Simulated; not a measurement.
**Ionisation of Sr⁺: one atom, several choices of functional**

Aim: the ionisation energy of Sr⁺ ([Kr] 5s1) to Sr²⁺ ([Kr]) for each choice of functional, and which comes nearest the tabulated value.

Program: a radial shooting solver on a logarithmic mesh, Libxc functionals. Level of theory: scalar-relativistic Kohn-Sham, spin-polarised, spherical densities, finite nucleus; open shells are filled with parallel spins first. These are calculated values, not measurements, unless marked.

## 1. Starting point

- element: strontium (Z = 38)
- charge: +1
- electrons: 37
- configuration: [Kr] 5s1
- ion: Sr²⁺, [Kr]
- choices: B86b exchange with PBE correlation; SOGGA; exchange-only B88; r2SCAN; XLYP; exchange-only r2SCAN; PBE; PW91; PBEsol

Outer shells as boxes (Hund's rule):

Sr⁺
```
[Kr] core
5s [↑ ]
```

Sr²⁺
```
[Ar] core
3d [↑↓][↑↓][↑↓][↑↓][↑↓]
4s [↑↓]
4p [↑↓][↑↓][↑↓]
```

## 2. B86b exchange with PBE correlation: Sr⁺

Input:

```text
Z 38
configuration [Kr] 5s1
relativity scalar-relativistic
functional b86_mgc,pbe
spin polarised
nucleus finite rms 4.224 fm
c 137.035999084
```

## 3. B86b exchange with PBE correlation: Sr²⁺

Changes since step 2:

```diff
@@ -1,3 +1,3 @@
 Z 38
-configuration [Kr] 5s1
+configuration [Kr]
 relativity scalar-relativistic
```

## 4. SOGGA: Sr⁺

Input:

```text
Z 38
configuration [Kr] 5s1
relativity scalar-relativistic
functional sogga,pbe
spin polarised
nucleus finite rms 4.224 fm
c 137.035999084
```

## 5. SOGGA: Sr²⁺

Changes since step 4:

```diff
@@ -1,3 +1,3 @@
 Z 38
-configuration [Kr] 5s1
+configuration [Kr]
 relativity scalar-relativistic
```

## 6. exchange-only B88: Sr⁺

Input:

```text
Z 38
configuration [Kr] 5s1
relativity scalar-relativistic
functional b88,
spin polarised
nucleus finite rms 4.224 fm
c 137.035999084
```

## 7. exchange-only B88: Sr²⁺

Changes since step 6:

```diff
@@ -1,3 +1,3 @@
 Z 38
-configuration [Kr] 5s1
+configuration [Kr]
 relativity scalar-relativistic
```

## 8. r2SCAN: Sr⁺

Input:

```text
Z 38
configuration [Kr] 5s1
relativity scalar-relativistic
functional r2scan,r2scan
spin polarised
nucleus finite rms 4.224 fm
c 137.035999084
```

## 9. r2SCAN: Sr²⁺

Changes since step 8:

```diff
@@ -1,3 +1,3 @@
 Z 38
-configuration [Kr] 5s1
+configuration [Kr]
 relativity scalar-relativistic
```

## 10. XLYP: Sr⁺

Input:

```text
Z 38
configuration [Kr] 5s1
relativity scalar-relativistic
functional xlyp
spin polarised
nucleus finite rms 4.224 fm
c 137.035999084
```

## 11. XLYP: Sr²⁺

Changes since step 10:

```diff
@@ -1,3 +1,3 @@
 Z 38
-configuration [Kr] 5s1
+configuration [Kr]
 relativity scalar-relativistic
```

## 12. exchange-only r2SCAN: Sr⁺

Input:

```text
Z 38
configuration [Kr] 5s1
relativity scalar-relativistic
functional r2scan,
spin polarised
nucleus finite rms 4.224 fm
c 137.035999084
```

## 13. exchange-only r2SCAN: Sr²⁺

Changes since step 12:

```diff
@@ -1,3 +1,3 @@
 Z 38
-configuration [Kr] 5s1
+configuration [Kr]
 relativity scalar-relativistic
```

## 14. PBE: Sr⁺

Input:

```text
Z 38
configuration [Kr] 5s1
relativity scalar-relativistic
functional pbe,pbe
spin polarised
nucleus finite rms 4.224 fm
c 137.035999084
```

## 15. PBE: Sr²⁺

Changes since step 14:

```diff
@@ -1,3 +1,3 @@
 Z 38
-configuration [Kr] 5s1
+configuration [Kr]
 relativity scalar-relativistic
```

## 16. PW91: Sr⁺

Input:

```text
Z 38
configuration [Kr] 5s1
relativity scalar-relativistic
functional pw91,pw91
spin polarised
nucleus finite rms 4.224 fm
c 137.035999084
```

## 17. PW91: Sr²⁺

Changes since step 16:

```diff
@@ -1,3 +1,3 @@
 Z 38
-configuration [Kr] 5s1
+configuration [Kr]
 relativity scalar-relativistic
```

## 18. PBEsol: Sr⁺

Input:

```text
Z 38
configuration [Kr] 5s1
relativity scalar-relativistic
functional pbe_sol,pbe_sol
spin polarised
nucleus finite rms 4.224 fm
c 137.035999084
```

## 19. PBEsol: Sr²⁺

Changes since step 18:

```diff
@@ -1,3 +1,3 @@
 Z 38
-configuration [Kr] 5s1
+configuration [Kr]
 relativity scalar-relativistic
```

Before running it: what results should come out? Wanted: for each run, functional; E(Sr⁺); Δ-SCF; −ε(HOMO); <r> HOMO; error.

The runs gave:

```csv
functional,E(Sr⁺) (hartree),Δ-SCF (eV),−ε(HOMO) (eV),<r> HOMO (bohr),error (eV)
B86b exchange with PBE correlation,-3179.74447,11.205,8.704,3.868,+0.17
SOGGA,-3177.05691,11.047,8.616,3.873,+0.02
exchange-only B88,-3177.92438,10.825,8.354,3.929,-0.21
r2SCAN,-3179.78325,10.870,8.762,3.914,-0.16
XLYP,-3180.11848,11.303,8.626,3.850,+0.27
exchange-only r2SCAN,-3177.94901,10.327,8.329,4.056,-0.70
PBE,-3179.25185,11.193,8.677,3.874,+0.16
PW91,-3179.86045,11.236,8.736,3.864,+0.21
PBEsol,-3177.33510,11.125,8.717,3.854,+0.09
```

In words: The NIST Atomic Spectra Database lists 11.030 eV (measured). The smallest miss is that of SOGGA (+0.02 eV), the largest that of exchange-only r2SCAN (-0.70 eV). The ionisation energies span 0.98 eV, the total energies of Sr⁺ 83.3 eV: most of the change in the total cancels in the difference.

**Sources of the measured values.**

From NIST Atomic Spectra Database: ionisation energy of Sr⁺ 11.0303 eV.

Timing: 18 timed runs behind this took 0.13 to 0.21 s of wall time each (median 0.17 s), on one thread (processor not recorded).
